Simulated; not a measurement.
# HfTi3N4: what a guessed cell relaxes into, part 3 of 3

The task: take a trial cell of HfTi3N4 to zero force and stress.

DFT PBE, scalar-relativistic, plane waves, PAW. The steps go on from the part before.

## Step 4: Full relaxation

The end of the coarse run is made exact in the group found at a tolerance of 0.06 Å and reduced to its primitive cell. The moments had died out, so spin is switched off.

File input.yaml:

```yaml
crystal:
  lattice:
    - [4.3434516826, 0.0, 0.0]
    - [0.0, 4.3434516826, 0.0]
    - [0.0, 0.0, 4.3434516826]
  atoms:
    - { symbol: Hf, position: [0.0, 0.0, 0.0] }
    - { symbol: Ti, position: [0.5, 0.0, 0.5] }
    - { symbol: Ti, position: [0.0, 0.5, 0.5] }
    - { symbol: Ti, position: [0.5, 0.5, 0.0] }
    - { symbol: "N", position: [0.5, 0.5, 0.5] }
    - { symbol: "N", position: [0.0, 0.5, 0.0] }
    - { symbol: "N", position: [0.5, 0.0, 0.0] }
    - { symbol: "N", position: [0.0, 0.0, 0.5] }
basis:
  ecutwfc: 420
kpoints:
  mp_grid: { grid: [10, 10, 10] }
hamiltonian:
  xc: pbe
scf:
  occupations: { method: gaussian, width: 0.1 }
output:
  forces: true
  stress: true
  eigenvalues: true
relax:
  adjacent_minimum: "off"
  f_tol: 0.01
  max_steps: 80
  cell: { stress_tol: 0.05 }
```

Command:

```console
$ dft run input.yaml --threads 1 --pin off --max-ram 2560MiB --backend cpu --events-out ev --progress --plain --runs-dir out
```

What it wrote:

```text
Warning: RAYON_NUM_THREADS=1 ignored (pool sized by the plan → 1); use --threads N
Engine: dft, aarch64-unknown-linux-gnu
Pseudopotentials: kind: paw
Pseudopotential: Hf, paw, valence charge 26, recommended cutoff 420 eV (normal), Hf.paw
Pseudopotential: Ti, paw, valence charge 12, recommended cutoff 420 eV (normal), Ti.paw
Pseudopotential: N, paw, valence charge 5, recommended cutoff 420 eV (normal), N.paw
Functional definition: PBE
  parameter kappa = 0.804
  parameter beta = 0.06672455060314922
  exchange = pbe_x(kappa = kappa, mu = beta*pi^2/3)
  correlation = pbe_c(beta = beta)
Crystal: 8 atoms, lattice volume = 81.942 Å³
Basis set: ecut = 420 eV, 1575 PW (Γ), exchange–correlation on 60×60×60 points (8 copies of the dense FFT grid, shifted against one another)
Bands: 50, of which v1, the nominal top of the filled ones, is band 41 counted from 1 (40 counted from 0)
Symmetry: 48 space group operations
Space group: Pm-3m (ITA 221), of the structure as read, at distance tolerance 4.3e-5 Å
k-points: 56 of 1000
Non-local potential: Hf, projectors of the file, l = 0: 3, l = 1: 2, l = 2: 2, l = 3: 3
Non-local potential: Ti, projectors of the file, l = 0: 3, l = 1: 2, l = 2: 3, l = 3: 1
Non-local potential: N, projectors of the file, l = 0: 2, l = 1: 2, l = 2: 1
PAW form: soft (Blöchl's): semilocal exchange-correlation on the pseudo side does not see the compensation charge
PAW one-centre angular grid: Hf, 590 points (default); XC on 64 Gauss nodes
PAW one-centre angular grid: Ti, 590 points (default); XC on 64 Gauss nodes
PAW one-centre angular grid: N, 110 points (default); XC on 64 Gauss nodes
Initial density: superposition of atomic densities (neutral atoms: chi_scale 0, normalization atom), corrected by the library's trained network
Initial wavefunctions: pseudopotential atomic-orbital guess
Functional: x = pbe(κ = 0.804, μ = 0.2195149727645171), c = pbe(β = 0.06672455060314922)
SCF iter   1: F=—  HF=-24769.784336 eV  |F-HF|=—  |Δ(HF+E_count)|=         —  Δρ=2.41e-3  dr2=4.87e-3  ethr=1.77e-3  ⟨swp⟩=5.0  Hψ=8905  notcnv=0
preconditioner: auto → Kerker (q_TF=auto, 2.729 Å⁻¹)  [metal: Δε(μ)=0.025 eV  Ē_g=18.021 eV  σ=0.100 eV  W_gap=0.14  n_scr=26 (ndim 8)  ℏωp=35.3 eV  f_vac=0.000  D(μ)=3.60/eV (n_scr^D=26)]
SCF iter   2: F=—  HF=-24769.783793 eV  |F-HF|=—  |Δ(HF+E_count)|=   5.43e-4  Δρ=1.34e-3  dr2=2.06e-3  ethr=5.94e-6  ⟨swp⟩=2.0  Hψ=4192  notcnv=0
SCF iter   3: F=—  HF=-24769.783513 eV  |F-HF|=—  |Δ(HF+E_count)|=   2.79e-4  Δρ=2.82e-4  dr2=1.21e-4  ethr=2.52e-6  ⟨swp⟩=2.5  Hψ=4506  notcnv=0
SCF iter   4: F=—  HF=-24769.783483 eV  |F-HF|=—  |Δ(HF+E_count)|=   2.98e-5  Δρ=1.94e-4  dr2=3.65e-5  ethr=1.47e-7  ⟨swp⟩=2.0  Hψ=4969  notcnv=0
SCF iter   5: F=—  HF=-24769.782761 eV  |F-HF|=—  |Δ(HF+E_count)|=   7.23e-4  Δρ=9.62e-5  dr2=1.11e-5  ethr=4.45e-8  ⟨swp⟩=2.0  Hψ=4316  notcnv=0
SCF iter   6: F=—  HF=-24769.782758 eV  |F-HF|=—  |Δ(HF+E_count)|=   2.52e-6  Δρ=3.25e-5  dr2=1.43e-6  ethr=1.35e-8  ⟨swp⟩=2.1  Hψ=3383  notcnv=0
SCF iter   7: F=—  HF=-24769.782758 eV  |F-HF|=—  |Δ(HF+E_count)|=   3.81e-7  Δρ=9.36e-6  dr2=7.60e-8  ethr=1.22e-10  ⟨swp⟩=6.8  Hψ=11737  notcnv=0
SCF iter   8: F=-24769.782758 eV  HF=-24769.782758 eV  |F-HF|=1.80e-9  |Δ(HF+E_count)|=   2.59e-8  Δρ=1.78e-6  dr2=2.05e-9  ethr=9.27e-11  ⟨swp⟩=4.1  Hψ=8256  notcnv=0
SCF 1 converged in 8 iterations: F = -24769.782758 eV  dr2 = 2.05e-9
relax step   1: F+E_penalty+E_count = -24769.78275758 eV  Δ(F+E_penalty+E_count) = +0.000e0 eV  max|allowed force component| = 3.527e-29 eV/Å  Δτ_max = 0.0000 Å  P = -0.298 GPa  Ω = 81.942 Å³  (8 SCF iters, dr2 threshold 1.00e-7 eV, accepted)
Crystal: 8 atoms, lattice volume = 81.851 Å³
Initial density: handed on by an earlier stage of this run
Initial wavefunctions: those handed on with the density
iter 1 solved again at ethr=8.27e-8 eV; its pass at ethr=3.10e-3 eV (dr2=6.78e-5 eV) is discarded
SCF iter   1: F=—  HF=-24769.783839 eV  |F-HF|=—  |Δ(HF+E_count)|=         —  Δρ=2.38e-4  dr2=6.38e-5  ethr=8.27e-8  ⟨swp⟩=2.4  Hψ=12058  notcnv=0
preconditioner: auto → Kerker (q_TF=auto, 2.729 Å⁻¹)  [metal: Δε(μ)=0.022 eV  Ē_g=18.007 eV  σ=0.100 eV  W_gap=0.12  n_scr=26 (ndim 8)  ℏωp=35.3 eV  f_vac=0.000  D(μ)=3.59/eV (n_scr^D=26)]
SCF iter   2: F=—  HF=-24769.783129 eV  |F-HF|=—  |Δ(HF+E_count)|=   7.10e-4  Δρ=7.66e-5  dr2=8.96e-6  ethr=7.78e-8  ⟨swp⟩=2.0  Hψ=4037  notcnv=0
SCF iter   3: F=—  HF=-24769.783127 eV  |F-HF|=—  |Δ(HF+E_count)|=   1.47e-6  Δρ=2.10e-5  dr2=7.66e-7  ethr=1.09e-8  ⟨swp⟩=2.0  Hψ=3486  notcnv=0
iter 4 did not close the SCF: its close was put off for the readings that it lacked (scf_convergence_deferred on its scf_iter line)
SCF iter   4: F=-24769.783127 eV  HF=-24769.783127 eV  |F-HF|=2.93e-8  |Δ(HF+E_count)|=   1.50e-7  Δρ=5.80e-6  dr2=3.18e-8  ethr=9.35e-10  ⟨swp⟩=2.0  Hψ=4346  notcnv=0
iter 5 did not close the SCF: its close was put off for the readings that it lacked (scf_convergence_deferred on its scf_iter line)
SCF iter   5: F=-24769.783127 eV  HF=-24769.783127 eV  |F-HF|=2.24e-8  |Δ(HF+E_count)|=   3.42e-9  Δρ=2.01e-6  dr2=5.11e-9  ethr=3.88e-11  ⟨swp⟩=2.1  Hψ=4304  notcnv=0
SCF iter   6: F=-24769.783127 eV  HF=-24769.783127 eV  |F-HF|=2.41e-9  |Δ(HF+E_count)|=   7.21e-9  Δρ=1.83e-6  dr2=2.28e-9  ethr=6.23e-12  ⟨swp⟩=1.8  Hψ=8458  notcnv=0
SCF 2 converged in 6 iterations: F = -24769.783127 eV  dr2 = 2.28e-9
relax step   2: F+E_penalty+E_count = -24769.78312719 eV  Δ(F+E_penalty+E_count) = -3.696e-4 eV  max|allowed force component| = 1.119e-29 eV/Å  Δτ_max = 0.0000 Å  P = +0.001 GPa  Ω = 81.851 Å³  energy of the carried Pulay correction = +2.858e-4 eV  (6 SCF iters, dr2 threshold 2.22e-7 eV, accepted)
Initial wavefunctions: pseudopotential atomic-orbital guess (no wavefunctions were taken with the density)
iter 1 solved again at ethr=5.17e-8 eV; its pass at ethr=3.10e-3 eV (dr2=4.24e-5 eV) is discarded
SCF iter   1: F=—  HF=-24769.783530 eV  |F-HF|=—  |Δ(HF+E_count)|=         —  Δρ=2.16e-5  dr2=2.19e-7  ethr=5.17e-8  ⟨swp⟩=3.2  Hψ=16043  notcnv=0
preconditioner: auto → Kerker (q_TF=auto, 2.729 Å⁻¹)  [metal: Δε(μ)=0.022 eV  Ē_g=18.006 eV  σ=0.100 eV  W_gap=0.12  n_scr=26 (ndim 8)  ℏωp=35.3 eV  f_vac=0.000  D(μ)=3.58/eV (n_scr^D=26)]
SCF iter   2: F=—  HF=-24769.782826 eV  |F-HF|=—  |Δ(HF+E_count)|=   7.05e-4  Δρ=1.19e-5  dr2=6.61e-8  ethr=2.67e-10  ⟨swp⟩=3.0  Hψ=5658  notcnv=0
SCF iter   3: F=—  HF=-24769.782826 eV  |F-HF|=—  |Δ(HF+E_count)|=   4.71e-9  Δρ=7.94e-6  dr2=2.54e-8  ethr=8.06e-11  ⟨swp⟩=1.3  Hψ=2853  notcnv=0
SCF iter   4: F=—  HF=-24769.782826 eV  |F-HF|=—  |Δ(HF+E_count)|=   9.03e-9  Δρ=1.96e-6  dr2=1.31e-9  ethr=3.09e-11  ⟨swp⟩=2.0  Hψ=4068  notcnv=0
SCF iter   5: F=—  HF=-24769.782826 eV  |F-HF|=—  |Δ(HF+E_count)|=  7.39e-10  Δρ=3.99e-7  dr2=7.94e-11  ethr=1.59e-12  ⟨swp⟩=2.0  Hψ=4452  notcnv=0
SCF iter   6: F=-24769.782826 eV  HF=-24769.782826 eV  |F-HF|=7.28e-12  |Δ(HF+E_count)|=  7.28e-11  Δρ=2.20e-7  dr2=3.26e-11  ethr=1.00e-12  ⟨swp⟩=4.7  Hψ=9746  notcnv=0
SCF 3 converged in 6 iterations: F = -24769.782826 eV  dr2 = 3.26e-11
relax step   3: F+E_penalty+E_count = -24769.78282587 eV  Δ(F+E_penalty+E_count) = +3.013e-4 eV  max|allowed force component| = 2.105e-29 eV/Å  Δτ_max = 0.0000 Å  P = -0.004 GPa  Ω = 81.851 Å³  stress off target by 3.99e-3 GPa  SCF on the basis re-selected at this cell (its energy is not comparable with the rows above)  (6 SCF iters)
basis re-selected at this cell: Δ(F+E_penalty+E_count) = +3.013e-4 eV, ΔP = -0.005 GPa vs the last step (what re-selecting the basis moved, of the pressure what is left beyond the Pulay correction that the steps carried, after the strain that the cell walked since its last selection, with what the two solves' SCF thresholds leave and, on support functions, any second-order correction that the steps lacked; it is no measure of the basis error at this ecutwfc). This SCF's stress stands 3.99e-3 GPa from its target on what of the cell is left free (relax.cell.stress_tol is 5.00e-2 GPa) and its largest allowed force component is 2.11e-29 eV/Å (relax.f_tol is 1.00e-2 eV/Å): within both
SCF converged after 6 iterations
Free energy (F): -24769.782826 eV
Harris-Foulkes:  -24769.782826 eV  (|F-HF|=7.28e-12)
Internal energy: -24769.764905 eV  (E = F + TS)
E sigma→0 (E₀):  -24769.773865 eV
Entropy (-TS):   -0.017921 eV (-2.240 meV/atom)
Fermi energy:    18.653301 eV
--- Per-component energies (eV) ---
  E_band       = -168.096708
  E_kinetic    = 1773.903023
  E_local      = -7905.528043  (includes V_loc(G=0)·N_el)
  E_nonlocal   = -1042.251993
  E_hartree    = 3559.506117
  E_xc         = -840.532285
  E_vxc        = -948.369837  (∫ρ·V_xc dr)
  E_paw        = -10578.319140  (= ΣΔE_a)
  E_vpaw       = 835.137343  (= ΣTr[D̂ρ^β])
  E_aug_tail   = 0.000761  (compensation charges beyond the density's cutoff)
  E_ewald      = -9736.543345
  E_smearing   = -0.017921  (= −TS)
  E_closure    = -0.000000  (closes the sum)
  Σ components = -24769.782826   (vs F -24769.782826, Δ=0.00e0)
--- Forces (eV/Å), atoms counted from 1 ---
  atom   1  Hf     0.00000000    -0.00000000     0.00000000
  atom   2  Ti     0.00000000     0.00000000    -0.00000000
  atom   3  Ti    -0.00000000     0.00000000     0.00000000
  atom   4  Ti     0.00000000     0.00000000     0.00000000
  atom   5  N     -0.00000000    -0.00000000     0.00000000
  atom   6  N      0.00000000    -0.00000000    -0.00000000
  atom   7  N      0.00000000    -0.00000000     0.00000000
  atom   8  N      0.00000000    -0.00000000    -0.00000000
  max |Σ_I F_I| component: 2.51e-29 eV/Å
--- Stress (GPa, compression-positive) ---
       -0.003991       0.000000       0.000000
        0.000000      -0.003991       0.000000
       -0.000000       0.000000      -0.003991
  P = ⅓ Tr σ = -0.0040 GPa (-0.040 kbar)
--- Band table (eV; the first three rows and the last of 56) ---
  k-point 0: bands = ["-43.5353", "-39.2771", "-39.2062", "-39.2062", "-15.7076", "-15.7076", "-15.7076", "-15.5061", "-15.5061", "-15.5061", "-15.4011", "-15.4011", "-15.4011", "-12.4072", "-12.4072", "-12.4072", "1.5215", "2.6877", "2.6877", "3.1460", "6.5483", "6.5483", "6.5483", "6.5775", "6.5775", "6.5775", "6.5887", "12.9927", "12.9927", "12.9927", "15.1435", "15.1435", "15.1435", "15.5108", "15.5108", "15.5108", "15.5982", "15.5982", "15.5982", "16.4021", "16.4021", "16.4021", "18.0640", "18.0640", "18.0640", "19.2524", "19.2524", "20.0604", "20.6276", "20.6276"]
  k-point 1: bands = ["-43.5353", "-39.2756", "-39.2078", "-39.2062", "-15.7028", "-15.7028", "-15.7011", "-15.5077", "-15.5075", "-15.5075", "-15.4095", "-15.4040", "-15.4040", "-12.4153", "-12.4082", "-12.4082", "1.5882", "2.7214", "2.7280", "3.1713", "6.5486", "6.5486", "6.5543", "6.5770", "6.5780", "6.5780", "6.5885", "12.8852", "12.9891", "12.9891", "14.7248", "14.7248", "14.9120", "15.2926", "15.4007", "15.4007", "15.5604", "15.8802", "16.2038", "16.2038", "16.2568", "16.2568", "17.9836", "18.2907", "18.2907", "19.2756", "19.6534", "20.1560", "20.7084", "20.7084"]
  k-point 2: bands = ["-43.5351", "-39.2713", "-39.2122", "-39.2062", "-15.6891", "-15.6891", "-15.6818", "-15.5121", "-15.5121", "-15.5117", "-15.4335", "-15.4112", "-15.4112", "-12.4365", "-12.4109", "-12.4109", "1.7732", "2.8120", "2.8223", "3.2477", "6.5494", "6.5494", "6.5723", "6.5754", "6.5793", "6.5793", "6.5882", "12.6257", "12.9821", "12.9821", "14.2172", "14.2172", "14.3792", "14.5477", "14.9065", "15.3490", "15.3490", "15.7071", "15.9470", "15.9470", "17.0276", "17.0276", "17.7575", "18.7955", "18.7955", "19.3367", "20.2174", "20.3308", "20.6431", "20.6431"]
  k-point 55: bands = ["-43.5341", "-39.2295", "-39.2295", "-39.2295", "-15.8526", "-15.7339", "-15.7339", "-15.7339", "-15.3949", "-15.3949", "-15.3871", "-15.3871", "-15.3871", "-12.4312", "-12.4312", "-12.4312", "3.9642", "3.9642", "3.9642", "4.0372", "6.5882", "6.5902", "6.5902", "6.5902", "6.6863", "6.6863", "6.6863", "10.3184", "10.5015", "10.5015", "10.5015", "12.5727", "12.5727", "13.2279", "13.2279", "13.2279", "13.2956", "13.2956", "13.2956", "20.0788", "20.0788", "20.0788", "20.0964", "20.0964", "20.4328", "20.4328", "20.4328", "20.5523", "22.9953", "22.9953"]
--- Relaxed structure (2 steps of the walk, 2 accepted, 1 SCFs on fresh bases) ---
  F+E_penalty+E_count = -24769.78282587 eV   max|allowed force component| = 2.105e-29 eV/Å   (the final SCF, on the basis selected at the relaxed cell)
  cell:  # Å, volume = 81.8514 Å³
    - [4.34185506207456, 8.024708101613482e-36, -1.6049416203226965e-35]
    - [0.0, 4.34185506207456, 4.012354050806741e-36]
    - [-8.024708101613482e-36, 4.012354050806741e-36, 4.34185506207456]
  atoms:
    - { symbol: Hf, position: [7.047812267670807e-42, -4.510599851309323e-40, -8.457374721204981e-41] }
    - { symbol: Ti, position: [0.5, 1.6704779438076223e-52, 0.5] }
    - { symbol: Ti, position: [-3.1221808345782634e-39, 0.5, 0.5] }
    - { symbol: Ti, position: [0.5, 0.5, 2.537212416360113e-40] }
    - { symbol: N, position: [0.5, 0.5, 0.5] }
    - { symbol: N, position: [-6.413509163580445e-40, 0.5, -8.457374721197592e-41] }
    - { symbol: N, position: [0.5, -1.1276499628263456e-40, -1.9733874349519515e-40] }
    - { symbol: N, position: [-1.543470886619876e-39, -1.1276499628271809e-40, 0.5] }
```

Run time: 49 s. Hardware: 1 thread of Arm Neoverse V1, shared host; peak memory 0.49 GiB.

Relaxation path:

```csv
step,energy from step 1 (eV/cell),largest force component (eV/Å),pressure (GPa),volume (Å³)
1,0.0000,0.0000,-0.30,81.94
2,-0.0004,0.0000,0.00,81.85
3,-0.0001,0.0000,0.00,81.85
```

Step 1 is the start. Step 3 repeats the geometry before it on a plane-wave basis chosen anew for that cell, so its energy need not be comparable with the rows above.

|  | before | after | change |
| --- | --- | --- | --- |
| a (Å) | 4.343 | 4.342 | 0.0 % |
| b (Å) | 4.343 | 4.342 | 0.0 % |
| c (Å) | 4.343 | 4.342 | 0.0 % |
| volume (Å³/atom) | 10.24 | 10.23 | -0.1 % |
| shortest distance (Å) | 2.172 | 2.171 | 0.0 % |
| space group (0.01 Å) | Pm-3m | Pm-3m | same |

The run keeps the 48 symmetry operations of the start, so it could not have lowered the symmetry.

## Step 5: What came out

This closing draws on all 3 parts. Changes of volume or cell count from the first structure of part 1.

| quantity | value |
| --- | --- |
| symmetry at the end (tolerance 0.05 Å) | space group Pm-3m (No. 221) |
| conventional cell | a = 4.342 Å, b = 4.342 Å, c = 4.342 Å, α = 90.00°, β = 90.00°, γ = 90.00° |
| volume | 10.23 Å³/atom |
| energy over the elements (uncorrected; H, N, O, F and Cl as molecules) | -1.67 eV/atom |
| gap on the mesh | none (metal) |

The space group Pm-3m (No. 221) is kept, and the volume per atom shrinks by 21.0 % from the first guess. A negative formation energy is needed for stability but isn't enough; other structures and compounds were not set against it here. No finished test with a distortion of lower symmetry is shown, so the end may be a saddle point. Spin-orbit coupling is left out for Hf. Other magnetic orders were not searched.
